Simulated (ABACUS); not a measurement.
## MgBr2 under changes of volume

One of the cells (26.232 Å³/atom); the others are scaled copies at fixed shape and fractional positions:

```
CELL_PARAMETERS angstrom
3.81000 0.00000 0.00000
-1.90500 3.29956 0.00000
0.00000 0.00000 6.26000
ATOMIC_POSITIONS crystal
Br 0.66667 0.33333 0.75000
Br 0.33333 0.66667 0.25000
Mg 0.00000 0.00000 0.00000
```

| Item | Value |
| --- | --- |
| Program | ABACUS 3.10.1 |
| Functional | PBE |
| Potentials or basis | PseudoDojo NC SR 0.4.1 PBE standard |
| Cutoff | 1143 eV |
| Density cutoff | 4572 eV |
| Basis | plane waves |
| k mesh | 8 × 8 × 5 |
| Occupations | fermi-dirac, width 0.05 eV |
| Spin | no spin polarisation |

| volume (Å³/atom) | energy over the lowest point (meV/atom) | pressure (GPa) | gap on the mesh (eV) | largest force (eV/Å) |
| --- | --- | --- | --- | --- |
| 24.658 | 22.69 | 3.7 | 4.54 | 0.035 |
| 25.183 | 12.36 | 2.6 | 4.45 | 0.142 |
| 25.707 | 5.36 | 1.7 | 4.35 | 0.250 |
| 26.232 | 1.34 | 0.8 | 4.26 | 0.341 |
| 26.757 | 0.00 | 0.0 | 4.18 | 0.435 |
| 27.281 | 1.08 | -0.7 | 4.10 | 0.512 |
| 27.806 | ? | ? | ? | ? |

Question: What does the run at 27.806 Å³/atom give?

Answer: Energy over the lowest point 4.35 meV/atom; pressure -1.3 GPa; gap on the mesh 4.02 eV; largest force 0.590 eV/Å.

Worked out: A Birch-Murnaghan fit of order 3 (a polynomial in V^(-2/3)) to the other rows has its minimum at 26.78 Å³/atom with B0 = V·E''(V) = 37 GPa and B' = 4.4 at fixed shape and positions, which overstates the stiffness. It gives 4.34 meV/atom at 27.806 Å³/atom, against the run's 4.35, and -dE/dV = -1.3 GPa, against -1.3. A straight line through the other rows of the gap, of slope -4.38 eV per unit of ln V (its deformation potential), extrapolates to 4.01 eV, against the run's 4.02.

Energies are extrapolated to zero smearing.

Caveats: an odd mesh through Γ misses points on the zone boundary, where band edges often lie; the cell's inner coordinates are idealised or old, which leaves forces on the atoms; this functional lacks dispersion, which binds the layers, so the pressure and a relaxed spacing across them are unreliable. Spin-orbit coupling on Br is left out.

Cost: 7 timed runs behind this (PBE equation of state; inputs of 3 atoms) took 14 to 17 s of wall time each (median 16 s), on 4 MPI ranks of Intel Xeon Platinum 8488C (Sapphire Rapids). Launch command: `OMP_NUM_THREADS=1 mpirun -np 4 abacus > log`. The hosts were shared with other jobs.
